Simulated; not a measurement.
# As2S: what a guessed cell relaxes into

The task: take a trial cell of As2S to zero force and stress.

Program: an electronic-structure code. Level of theory: DFT PBE, scalar-relativistic, plane waves, PAW. These are calculated values, not measurements.

## (1) The starting structure

It takes space group P-3m1 (No. 164, trigonal). Conventional cell: a = 3.967 Å, b = 3.967 Å, c = 5.457 Å, α = 90.00°, β = 90.00°, γ = 120.00°. Around As (site symmetry 3m) lie 3 S at 2.69 Å. Around S (site symmetry -3m) lie 6 As at 2.69 Å.

As a file:

```cif
data_structure
_symmetry_space_group_name_H-M 'P-3m1'
_symmetry_Int_Tables_number 164
_cell_length_a 3.9673
_cell_length_b 3.9673
_cell_length_c 5.4573
_cell_angle_alpha 90.000
_cell_angle_beta 90.000
_cell_angle_gamma 120.000
_cell_volume 74.39
loop_
_atom_site_label
_atom_site_type_symbol
_atom_site_symmetry_multiplicity
_atom_site_Wyckoff_symbol
_atom_site_fract_x
_atom_site_fract_y
_atom_site_fract_z
_atom_site_occupancy
As1 As 2 d 0.33333 0.66667 0.25832 1
S1 S 1 a 0.00000 0.00000 0.00000 1
```

Recipe of the guess: species swapped into a database cell of Bi2Pt (P-3m1, No. 164), with As on the Bi sites and S on the Pt sites. The dimensions are guesses.

## (2) A first look at the guess

Input file input.yaml:

```yaml
crystal:
  lattice:
    - [3.96728509, 0.0, 0.0]
    - [-1.98364254, 3.43576967, 0.0]
    - [0.0, 0.0, 5.45730808]
  atoms:
    - { symbol: As, position: [0.33333333, 0.66666667, 0.25832325] }
    - { symbol: As, position: [0.66666667, 0.33333333, 0.74167675] }
    - { symbol: S, position: [0.0, 0.0, 0.0] }
basis:
  ecutwfc: 420
kpoints:
  mp_grid: { grid: [6, 6, 4] }
hamiltonian:
  xc: pbe
scf:
  occupations: { method: gaussian, width: 0.1 }
  lower_state_search: "off"
output:
  forces: true
  stress: true
  eigenvalues: true
```

Run with:

```
$ dft run input.yaml --threads 1 --pin off --max-ram 2560MiB --backend cpu --events-out ev --progress --plain --runs-dir out
```

The program printed (excerpt; [...] marks lines left out):

```text
[...]
SCF converged after 6 iterations
Free energy (F): -10612.306354 eV
[...]
E sigma→0 (E₀):  -10612.299496 eV
Entropy (-TS):   -0.013715 eV (-4.572 meV/atom)
Fermi energy:    7.084841 eV
[...]
--- Forces (eV/Å), atoms counted from 1 ---
  atom   1  As     0.00000000     0.00000000     0.92020419
  atom   2  As    -0.00000000    -0.00000000    -0.92020419
  atom   3  S      0.00000000     0.00000000     0.00000000
[...]
--- Stress (GPa, compression-positive) ---
       -4.658002       0.000000      -0.000000
        0.000000      -4.658002       0.000000
       -0.000000       0.000000      -9.781747
  P = ⅓ Tr σ = -6.3659 GPa (-63.659 kbar)
--- Band table (eV; the first three rows and the last of 24) ---
  k-point 0: bands = ["-29.0131", "-29.0131", "-29.0129", "-29.0129", "-29.0061", "-29.0061", "-29.0022", "-29.0020", "-29.0020", "-29.0016", "-7.9064", "-3.0783", "-2.0459", "3.6679", "3.6679", "5.0016", "5.4476", "6.5983", "6.5983", "9.5188", "9.5789", "9.5789"]
[...]
```

Wall time 0.64 s (1 thread of AMD EPYC 9R45 (Zen 5), shared host); peak memory 0.41 GiB.

From the probe: pressure -6.4 GPa, largest force 0.92 eV/Å, gap on this mesh none (metal). A cheap, loose relaxation comes first.

(Part 1 of 3 ends here.)
